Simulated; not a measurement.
**YTe: a scan of the volume**

The task, for YTe: follow energy and moments against volume.

Program: an electronic-structure code. Level of theory: DFT PBEsol, scalar-relativistic, plane waves, PAW. These are calculated values, not measurements.

## Step 1: The system as given

Symmetry: P-6m2, No. 187, hexagonal system. The conventional cell has a = 4.109 Å, b = 4.109 Å, c = 4.062 Å, α = 90.00°, β = 90.00°, γ = 120.00°. Y (site symmetry -6m2) has 6 Te at 3.12 Å as nearest neighbours. Around Te (site symmetry -6m2) lie 6 Y at 3.12 Å.

As a file:

```cif
data_structure
_symmetry_space_group_name_H-M 'P 1'
_symmetry_Int_Tables_number 1
_cell_length_a 4.1091
_cell_length_b 4.1091
_cell_length_c 4.0617
_cell_angle_alpha 90.000
_cell_angle_beta 90.000
_cell_angle_gamma 120.000
_cell_volume 59.39
loop_
_atom_site_label
_atom_site_type_symbol
_atom_site_fract_x
_atom_site_fract_y
_atom_site_fract_z
_atom_site_occupancy
Y1 Y 0.33333 0.66667 0.00000 1
Te1 Te 0.66667 0.33333 0.50000 1
```

Source of the structure: the Materials Project (structure only). It is taken as it stands there.

## Step 2: The base input

input.yaml

```yaml
crystal:
  lattice:
    - [4.1090938522, 0.0, 0.0]
    - [-2.0545469261, 3.5585796626, 0.0]
    - [0.0, 0.0, 4.06166601]
  atoms:
    - { symbol: "Y", position: [0.33333333, 0.66666667, 0.0], spin: 0.31 }
    - { symbol: Te, position: [0.66666667, 0.33333333, 0.5] }
basis:
  ecutwfc: 420
kpoints:
  mp_grid: { grid: [12, 12, 10] }
hamiltonian:
  xc: pbesol
scf:
  occupations: { method: gaussian, width: 0.1 }
output:
  forces: true
  stress: true
  eigenvalues: true
  populations: true
magnetization:
  spin_polarized: true
```

Its results, from an earlier run: -5349.6565 eV/atom at zero smearing, pressure -2.81 GPa, largest force 0.000 eV/Å, no gap on the mesh, site moments Y +0.27 μB, in 13 SCF cycles and 34 s.

## Step 3: V/V0 = 0.8, start: ferromagnetic

input.yaml

```yaml
crystal:
  lattice:
    - [3.8145448282, 0.0, 0.0]
    - [-1.9072724141, 3.3034927251, 0.0]
    - [0.0, 0.0, 3.7705167196]
  atoms:
    - { symbol: "Y", position: [0.3333333333, 0.6666666667, 0.0], spin: 1.0 }
    - { symbol: Te, position: [0.6666666667, 0.3333333333, 0.5] }
basis:
  ecutwfc: 420
kpoints:
  mp_grid: { grid: [12, 12, 10] }
hamiltonian:
  xc: pbesol
scf:
  occupations: { method: gaussian, width: 0.1 }
  lower_state_search: "off"
output:
  forces: true
  stress: true
  eigenvalues: true
  populations: true
magnetization:
  spin_polarized: true
```

Launch:

```bash
dft run input.yaml --threads 1 --pin off --max-ram 2560MiB --backend cpu --events-out ev --progress --plain --runs-dir out
```

What it wrote, shortened:

```text
Warning: RAYON_NUM_THREADS=1 ignored (pool sized by the plan → 1); use --threads N
[...]
Pseudopotentials: kind: paw
Pseudopotential: Y, paw, valence charge 11, recommended cutoff 420 eV (normal), Y.paw
Pseudopotential: Te, paw, valence charge 16, recommended cutoff 420 eV (normal), Te.paw
Functional definition: PBEsol
[...]
Crystal: 2 atoms, lattice volume = 47.513 Å³
Basis set: ecut = 420 eV, 901 PW (Γ), exchange–correlation on 54×54×54 points (8 copies of the dense FFT grid, shifted against one another)
Bands: 18, of which v1, the nominal top of the filled ones, is band 14 counted from 1 (13 counted from 0)
Symmetry: 12 space group operations
Space group: P-6m2 (ITA 187), of the structure as read, at distance tolerance 3.6e-5 Å
Magnetic group: BNS 187.209 (UNI 1439), of the structure as read, at distance tolerance 3.6e-5 Å
k-points: 114 of 1440 (time reversal used)
[...]
Starting moments: Σ|m| = 1 μB on 1 of 2 sites
[...]
SCF iter   1: F=—  HF=-10699.368617 eV  |F-HF|=—  |Δ(HF+E_count)|=         —  Δρ=3.78e-2 (↑2.12e-2 ↓3.78e-2)  dr2=1.64e0  dr2_m=2.26e-1  M=0.456 μB ∫|m|=0.480 μB  β_m=0.30  ethr=3.10e-3  ⟨swp⟩=5.9  Hψ=22665  notcnv=0
[...]
spin-set hold released at iteration 10 (site moments contracting): the magnetisation degrees of freedom join the quasi-Newton model from the next iteration; the mixer history was flushed
[...]
SCF iter  16: F=-10698.915085 eV  HF=-10698.915085 eV  |F-HF|=3.46e-11  |Δ(HF+E_count)|=  3.46e-10  Δρ=2.20e-7 (↑2.20e-7 ↓2.08e-7)  dr2=3.71e-12  dr2_m=1.95e-11  M=0.596 μB ∫|m|=0.610 μB  ethr=1.61e-12  ⟨swp⟩=1.0  Hψ=10872  notcnv=0
the search or the solves at the SCF's close seem to have found levels that the self-consistency loop had missed (the run counts 1). By its estimate they hold under 1e-12 electrons; where the run keeps them, the occupations were computed again with them
[...]
SCF converged after 16 iterations
Magnetization: 0.5956 μB (13.7978 up, 13.2022 down)
Absolute magnetization: 0.6108 μB (∫|ρ↑−ρ↓|, with the PAW one-centre terms)
Spin contamination: 0.0026 ħ² per cell (⟨S²⟩ above its minimum at these occupations)
Per-site moments (μB) at R_I (Å): [(0.20634598002939408, 1.1958552030758616), (0.007532411198525987, 1.1958552030758616)]
Free energy (F): -10698.915085 eV
[...]
E sigma→0 (E₀):  -10698.912672 eV
Entropy (-TS):   -0.004827 eV (-2.413 meV/atom)
Fermi energy:    14.004112 eV
[...]
--- Forces (eV/Å), atoms counted from 1 ---
  atom   1  Y      0.00000000     0.00000000    -0.00000000
  atom   2  Te     0.00000000     0.00000000    -0.00000000
[...]
--- Stress (GPa, compression-positive) ---
       15.725282       0.000000      -0.000000
        0.000000      15.725282       0.000000
       -0.000000       0.000000      20.571067
  P = ⅓ Tr σ = 17.3405 GPa (173.405 kbar)
--- Band table (eV; the first three rows and the last of 228) ---
  k-point 0 ↑: bands = ["-28.2861", "-23.0204", "-23.0204", "-23.0101", "-22.9888", "-22.9888", "-8.3798", "-8.3592", "-8.3592", "0.7664", "11.7569", "11.7569", "12.3984", "12.4019", "16.7363", "17.0073", "17.0073", "17.8915"]
[...]
--- Löwdin populations: 2 sites ---
  site symbol       q [e]    m [muB]
     0      Y     11.0404     0.5542
     1     Te     15.8564    -0.0031
  spilling = 0.003822 (of n_electrons = 27.000000)
```

It took 33 s on 1 thread of Arm Neoverse V2, shared host; peak memory 0.45 GiB.

This run gives -5349.4563 eV/atom at zero smearing, pressure 17.34 GPa and no gap on the mesh. Site moments in spheres: Y +0.21 μB; cell moment 0.60 μB.

## Step 4: V/V0 = 0.86, start: ferromagnetic

Edit input.yaml of step 3 so:

```diff
@@ -2,5 +2,5 @@
   lattice:
-    - [3.8145448282, 0.0, 0.0]
-    - [-1.9072724141, 3.3034927251, 0.0]
-    - [0.0, 0.0, 3.7705167196]
+    - [3.9076189867, 0.0, 0.0]
+    - [-1.9538094934, 3.3840973108, 0.0]
+    - [0.0, 0.0, 3.8625166008]
   atoms:
```

Launch:

```bash
dft run input.yaml --threads 1 --pin off --max-ram 2560MiB --backend cpu --events-out ev --progress --plain --runs-dir out
```

What it wrote, shortened:

```text
[...]
SCF converged after 16 iterations
Magnetization: 0.6198 μB (13.8099 up, 13.1901 down)
Absolute magnetization: 0.6382 μB (∫|ρ↑−ρ↓|, with the PAW one-centre terms)
Spin contamination: 0.0029 ħ² per cell (⟨S²⟩ above its minimum at these occupations)
Per-site moments (μB) at R_I (Å): [(0.22172800834707512, 1.2250338395214555), (0.0054189937536443, 1.2250338395214555)]
Free energy (F): -10699.200033 eV
[...]
E sigma→0 (E₀):  -10699.197475 eV
Entropy (-TS):   -0.005115 eV (-2.558 meV/atom)
Fermi energy:    12.924148 eV
[...]
--- Forces (eV/Å), atoms counted from 1 ---
  atom   1  Y      0.00000000    -0.00000000    -0.00000000
  atom   2  Te     0.00000000    -0.00000000    -0.00000000
[...]
--- Stress (GPa, compression-positive) ---
        7.984789      -0.000000      -0.000000
       -0.000000       7.984789       0.000000
       -0.000000       0.000000      10.349481
  P = ⅓ Tr σ = 8.7730 GPa (87.730 kbar)
--- Band table (eV; the first three rows and the last of 228) ---
  k-point 0 ↑: bands = ["-29.6580", "-24.1097", "-24.1097", "-24.1010", "-24.0807", "-24.0807", "-9.7146", "-9.7146", "-9.7106", "-0.0674", "10.6792", "10.6792", "11.1427", "11.4356", "15.2001", "15.7018", "15.7018", "16.4399"]
[...]
--- Löwdin populations: 2 sites ---
  site symbol       q [e]    m [muB]
     0      Y     10.9432     0.5797
     1     Te     15.9507    -0.0082
  spilling = 0.003929 (of n_electrons = 27.000000)
```

Wall time 36 s (1 thread of Arm Neoverse V2, shared host); peak memory 0.47 GiB.

Result: -5349.5987 eV/atom at zero smearing, pressure 8.77 GPa and no gap on the mesh. Site moments in spheres: Y +0.22 μB; cell moment 0.62 μB.

## Step 5: V/V0 = 0.92, start: ferromagnetic

Edit input.yaml of step 4 so:

```diff
@@ -2,5 +2,5 @@
   lattice:
-    - [3.9076189867, 0.0, 0.0]
-    - [-1.9538094934, 3.3840973108, 0.0]
-    - [0.0, 0.0, 3.8625166008]
+    - [3.9964587666, 0.0, 0.0]
+    - [-1.9982293833, 3.461034817, 0.0]
+    - [0.0, 0.0, 3.9503309772]
   atoms:
```

Launch:

```bash
dft run input.yaml --threads 1 --pin off --max-ram 2560MiB --backend cpu --events-out ev --progress --plain --runs-dir out
```

What it wrote, shortened:

```text
Warning: RAYON_NUM_THREADS=1 ignored (pool sized by the plan → 1); use --threads N
[...]
[... 4 set-up lines as earlier in the session ...]
[...]
Crystal: 2 atoms, lattice volume = 54.641 Å³
Basis set: ecut = 420 eV, 1081 PW (Γ), exchange–correlation on 54×54×54 points (8 copies of the dense FFT grid, shifted against one another)
Bands: 18, of which v1, the nominal top of the filled ones, is band 14 counted from 1 (13 counted from 0)
[... 1 set-up line as earlier in the session ...]
Space group: P-6m2 (ITA 187), of the structure as read, at distance tolerance 3.8e-5 Å
Magnetic group: BNS 187.209 (UNI 1439), of the structure as read, at distance tolerance 3.8e-5 Å
k-points: 114 of 1440 (time reversal used)
[...]
Free energy (F): -10699.323647 eV
[...]
E sigma→0 (E₀):  -10699.320974 eV
Entropy (-TS):   -0.005346 eV (-2.673 meV/atom)
Fermi energy:    11.979990 eV
[...]
--- Forces (eV/Å), atoms counted from 1 ---
  atom   1  Y      0.00000000     0.00000000     0.00000000
  atom   2  Te     0.00000000     0.00000000     0.00000000
[...]
--- Stress (GPa, compression-positive) ---
        2.463893      -0.000000       0.000000
       -0.000000       2.463893       0.000000
        0.000000       0.000000       3.128596
  P = ⅓ Tr σ = 2.6855 GPa (26.855 kbar)
--- Band table (eV; the first three rows and the last of 228) ---
  k-point 0 ↑: bands = ["-30.8844", "-25.0667", "-25.0667", "-25.0595", "-25.0397", "-25.0397", "-10.9235", "-10.9235", "-10.9038", "-0.7923", "9.7339", "9.7339", "10.0601", "10.5750", "13.8239", "14.5439", "14.5439", "15.1656"]
[...]
--- Löwdin populations: 2 sites ---
  site symbol       q [e]    m [muB]
     0      Y     10.8581     0.6128
     1     Te     16.0327    -0.0128
  spilling = 0.004045 (of n_electrons = 27.000000)
```

It took 36 s on 1 thread of Arm Neoverse V2, shared host; peak memory 0.48 GiB.

This run gives -5349.6605 eV/atom at zero smearing, pressure 2.69 GPa and no gap on the mesh. Site moments in spheres: Y +0.24 μB; cell moment 0.65 μB.

## Step 6: V/V0 = 0.96, start: ferromagnetic

Edit input.yaml of step 5 so:

```diff
@@ -2,5 +2,5 @@
   lattice:
-    - [3.9964587666, 0.0, 0.0]
-    - [-1.9982293833, 3.461034817, 0.0]
-    - [0.0, 0.0, 3.9503309772]
+    - [4.0535587492, 0.0, 0.0]
+    - [-2.0267793746, 3.5104848525, 0.0]
+    - [0.0, 0.0, 4.0067719023]
   atoms:
```

Launch:

```bash
dft run input.yaml --threads 1 --pin off --max-ram 2560MiB --backend cpu --events-out ev --progress --plain --runs-dir out
```

What it wrote, shortened:

```text
Warning: RAYON_NUM_THREADS=1 ignored (pool sized by the plan → 1); use --threads N
[...]
[... 4 set-up lines as earlier in the session ...]
[...]
Crystal: 2 atoms, lattice volume = 57.016 Å³
Basis set: ecut = 420 eV, 1117 PW (Γ), exchange–correlation on 60×60×54 points (8 copies of the dense FFT grid, shifted against one another)
Bands: 18, of which v1, the nominal top of the filled ones, is band 14 counted from 1 (13 counted from 0)
[... 2 set-up lines as earlier in the session ...]
Magnetic group: BNS 187.209 (UNI 1439), of the structure as read, at distance tolerance 3.8e-5 Å
k-points: 114 of 1440 (time reversal used)
[...]
Free energy (F): -10699.339969 eV
[...]
E sigma→0 (E₀):  -10699.337292 eV
Entropy (-TS):   -0.005353 eV (-2.677 meV/atom)
Fermi energy:    11.413715 eV
[...]
--- Forces (eV/Å), atoms counted from 1 ---
  atom   1  Y     -0.00000000    -0.00000000    -0.00000000
  atom   2  Te     0.00000000    -0.00000000    -0.00000000
[...]
--- Stress (GPa, compression-positive) ---
       -0.318758       0.000000      -0.000000
        0.000000      -0.318758      -0.000000
       -0.000000      -0.000000      -0.473932
  P = ⅓ Tr σ = -0.3705 GPa (-3.705 kbar)
--- Band table (eV; the first three rows and the last of 228) ---
  k-point 0 ↑: bands = ["-31.6318", "-25.6424", "-25.6424", "-25.6363", "-25.6165", "-25.6165", "-11.6595", "-11.6595", "-11.6329", "-1.2259", "9.1660", "9.1660", "9.4194", "10.0493", "12.9892", "13.8417", "13.8417", "14.3984"]
[...]
--- Löwdin populations: 2 sites ---
  site symbol       q [e]    m [muB]
     0      Y     10.8071     0.6370
     1     Te     16.0815    -0.0158
  spilling = 0.004124 (of n_electrons = 27.000000)
```

Run time: 37 s. Hardware: 1 thread of Arm Neoverse V2, shared host; peak memory 0.49 GiB.

This run gives -5349.6686 eV/atom at zero smearing, pressure -0.37 GPa and no gap on the mesh. Site moments in spheres: Y +0.26 μB; cell moment 0.68 μB.

## Step 7: V/V0 = 1.04, start: ferromagnetic

Edit input.yaml of step 6 so:

```diff
@@ -2,5 +2,5 @@
   lattice:
-    - [4.0535587492, 0.0, 0.0]
-    - [-2.0267793746, 3.5104848525, 0.0]
-    - [0.0, 0.0, 4.0067719023]
+    - [4.1631670776, 0.0, 0.0]
+    - [-2.0815835388, 3.6054084494, 0.0]
+    - [0.0, 0.0, 4.1151151132]
   atoms:
```

Launch:

```bash
dft run input.yaml --threads 1 --pin off --max-ram 2560MiB --backend cpu --events-out ev --progress --plain --runs-dir out
```

What it wrote, shortened:

```text
Warning: RAYON_NUM_THREADS=1 ignored (pool sized by the plan → 1); use --threads N
[...]
[... 4 set-up lines as earlier in the session ...]
[...]
Crystal: 2 atoms, lattice volume = 61.768 Å³
Basis set: ecut = 420 eV, 1183 PW (Γ), exchange–correlation on 60×60×60 points (8 copies of the dense FFT grid, shifted against one another)
Bands: 18, of which v1, the nominal top of the filled ones, is band 14 counted from 1 (13 counted from 0)
[... 1 set-up line as earlier in the session ...]
Space group: P-6m2 (ITA 187), of the structure as read, at distance tolerance 4.0e-5 Å
Magnetic group: BNS 187.209 (UNI 1439), of the structure as read, at distance tolerance 4.0e-5 Å
k-points: 114 of 1440 (time reversal used)
[...]
Free energy (F): -10699.258955 eV
[...]
E sigma→0 (E₀):  -10699.256347 eV
Entropy (-TS):   -0.005215 eV (-2.608 meV/atom)
Fermi energy:    10.405017 eV
[...]
--- Forces (eV/Å), atoms counted from 1 ---
  atom   1  Y     -0.00000000     0.00000000     0.00000000
  atom   2  Te    -0.00000000     0.00000000     0.00000000
[...]
--- Stress (GPa, compression-positive) ---
       -4.342624      -0.000000      -0.000000
       -0.000000      -4.342624      -0.000000
       -0.000000      -0.000000      -5.610997
  P = ⅓ Tr σ = -4.7654 GPa (-47.654 kbar)
--- Band table (eV; the first three rows and the last of 228) ---
  k-point 0 ↑: bands = ["-32.9815", "-26.6680", "-26.6680", "-26.6638", "-26.6438", "-26.6438", "-12.9878", "-12.9878", "-12.9532", "-1.9958", "8.1563", "8.1563", "8.2976", "9.0945", "11.5011", "12.5788", "12.5788", "13.0290"]
[...]
--- Löwdin populations: 2 sites ---
  site symbol       q [e]    m [muB]
     0      Y     10.7169     0.6838
     1     Te     16.1676    -0.0216
  spilling = 0.004275 (of n_electrons = 27.000000)
```

Wall time 47 s (1 thread of Arm Neoverse V2, shared host); peak memory 0.51 GiB.

This run gives -5349.6282 eV/atom at zero smearing, pressure -4.77 GPa and no gap on the mesh. Site moments in spheres: Y +0.29 μB; cell moment 0.72 μB.

## Step 8: V/V0 = 1.1, start: ferromagnetic

Edit input.yaml of step 7 so:

```diff
@@ -2,5 +2,5 @@
   lattice:
-    - [4.1631670776, 0.0, 0.0]
-    - [-2.0815835388, 3.6054084494, 0.0]
-    - [0.0, 0.0, 4.1151151132]
+    - [4.2417358762, 0.0, 0.0]
+    - [-2.1208679381, 3.6734510249, 0.0]
+    - [0.0, 0.0, 4.1927770577]
   atoms:
```

Launch:

```bash
dft run input.yaml --threads 1 --pin off --max-ram 2560MiB --backend cpu --events-out ev --progress --plain --runs-dir out
```

What it wrote, shortened:

```text
[...]
SCF converged after 17 iterations
Magnetization: 0.7520 μB (13.8760 up, 13.1240 down)
Absolute magnetization: 0.7851 μB (∫|ρ↑−ρ↓|, with the PAW one-centre terms)
Spin contamination: 0.0041 ħ² per cell (⟨S²⟩ above its minimum at these occupations)
Per-site moments (μB) at R_I (Å): [(0.3105078360926034, 1.3297790813991424), (-0.0025782301677354327, 1.3297790813991424)]
Free energy (F): -10699.127002 eV
[...]
E sigma→0 (E₀):  -10699.124431 eV
Entropy (-TS):   -0.005143 eV (-2.571 meV/atom)
Fermi energy:    9.737719 eV
[...]
--- Forces (eV/Å), atoms counted from 1 ---
  atom   1  Y      0.00000000    -0.00000000     0.00000000
  atom   2  Te     0.00000000    -0.00000000     0.00000000
[...]
--- Stress (GPa, compression-positive) ---
       -6.380631       0.000000       0.000000
       -0.000000      -6.380631       0.000000
        0.000000       0.000000      -8.158169
  P = ⅓ Tr σ = -6.9731 GPa (-69.731 kbar)
--- Band table (eV; the first three rows and the last of 228) ---
  k-point 0 ↑: bands = ["-33.8839", "-27.3437", "-27.3437", "-27.3409", "-27.3206", "-27.3206", "-13.8758", "-13.8758", "-13.8386", "-2.5027", "7.4927", "7.4927", "7.5719", "8.4488", "10.5276", "11.7372", "11.7372", "12.1234"]
[...]
--- Löwdin populations: 2 sites ---
  site symbol       q [e]    m [muB]
     0      Y     10.6583     0.7164
     1     Te     16.2235    -0.0259
  spilling = 0.004376 (of n_electrons = 27.000000)
```

It took 46 s on 1 thread of Arm Neoverse V2, shared host; peak memory 0.52 GiB.

Read-out: -5349.5622 eV/atom at zero smearing, pressure -6.97 GPa and no gap on the mesh. Site moments in spheres: Y +0.31 μB; cell moment 0.75 μB.

## Step 9: V/V0 = 1.18, start: ferromagnetic

Edit input.yaml of step 8 so:

```diff
@@ -2,5 +2,5 @@
   lattice:
-    - [4.2417358762, 0.0, 0.0]
-    - [-2.1208679381, 3.6734510249, 0.0]
-    - [0.0, 0.0, 4.1927770577]
+    - [4.3421690735, 0.0, 0.0]
+    - [-2.1710845368, 3.7604287252, 0.0]
+    - [0.0, 0.0, 4.2920510384]
   atoms:
```

Launch:

```bash
dft run input.yaml --threads 1 --pin off --max-ram 2560MiB --backend cpu --events-out ev --progress --plain --runs-dir out
```

What it wrote, shortened:

```text
Warning: RAYON_NUM_THREADS=1 ignored (pool sized by the plan → 1); use --threads N
[...]
[... 4 set-up lines as earlier in the session ...]
[...]
Crystal: 2 atoms, lattice volume = 70.082 Å³
Basis set: ecut = 420 eV, 1353 PW (Γ), exchange–correlation on 60×60×60 points (8 copies of the dense FFT grid, shifted against one another)
Bands: 18, of which v1, the nominal top of the filled ones, is band 14 counted from 1 (13 counted from 0)
[... 1 set-up line as earlier in the session ...]
Space group: P-6m2 (ITA 187), of the structure as read, at distance tolerance 4.1e-5 Å
Magnetic group: BNS 187.209 (UNI 1439), of the structure as read, at distance tolerance 4.1e-5 Å
k-points: 114 of 1440 (time reversal used)
[...]
Free energy (F): -10698.888900 eV
[...]
E sigma→0 (E₀):  -10698.886356 eV
Entropy (-TS):   -0.005088 eV (-2.544 meV/atom)
Fermi energy:    8.943176 eV
[...]
--- Forces (eV/Å), atoms counted from 1 ---
  atom   1  Y     -0.00000000     0.00000000     0.00000000
  atom   2  Te    -0.00000000    -0.00000000    -0.00000000
[...]
--- Stress (GPa, compression-positive) ---
       -8.202180      -0.000000      -0.000000
       -0.000000      -8.202180      -0.000000
       -0.000000      -0.000000     -10.376089
  P = ⅓ Tr σ = -8.9268 GPa (-89.268 kbar)
--- Band table (eV; the first three rows and the last of 228) ---
  k-point 0 ↑: bands = ["-34.9637", "-28.1413", "-28.1413", "-28.1401", "-28.1194", "-28.1194", "-14.9387", "-14.9387", "-14.9014", "-3.1030", "6.7105", "6.7105", "6.7284", "7.6621", "9.3946", "10.7316", "10.7316", "11.0480"]
[...]
--- Löwdin populations: 2 sites ---
  site symbol       q [e]    m [muB]
     0      Y     10.5903     0.7581
     1     Te     16.2886    -0.0314
  spilling = 0.004488 (of n_electrons = 27.000000)
```

Wall time 53 s (1 thread of Arm Neoverse V2, shared host); peak memory 0.53 GiB.

This run gives -5349.4432 eV/atom at zero smearing, pressure -8.93 GPa and no gap on the mesh. Site moments in spheres: Y +0.34 μB; cell moment 0.79 μB.

## Step 10: Summary: the volume

The cell is scaled evenly at fixed fractional positions; V0 is the volume of the base cell. Start: ferromagnetic. The moments by site are integrated in spheres around the atoms, sized by the neighbour distance.

```csv
V/V0,energy above the lowest (meV/atom),pressure (GPa),cell moment (μB),site moments (μB)
0.80,212,17.3,0.60,Y +0.21
0.86,69.9,8.8,0.62,Y +0.22
0.92,8.16,2.7,0.65,Y +0.24
0.96,0.00,-0.4,0.68,Y +0.26
1.00,12.1,-2.8,0.70,Y +0.27
1.04,40.5,-4.8,0.72,Y +0.29
1.10,106,-7.0,0.75,Y +0.31
1.18,225,-8.9,0.79,Y +0.34
```

## Step 11: Results

| quantity | value |
| --- | --- |
| lowest point, start “ferromagnetic” | V/V0 = 0.96 |

**Reading.** For the start “ferromagnetic” the lowest point lies at V/V0 = 0.96. The pressure passes through zero near V/V0 = 0.955, about 28.36 Å³/atom. The largest site moment goes from 0.21 μB at the smallest volume to 0.34 μB at the largest, growing as the bands narrow. The runs treat Te without spin-orbit coupling.
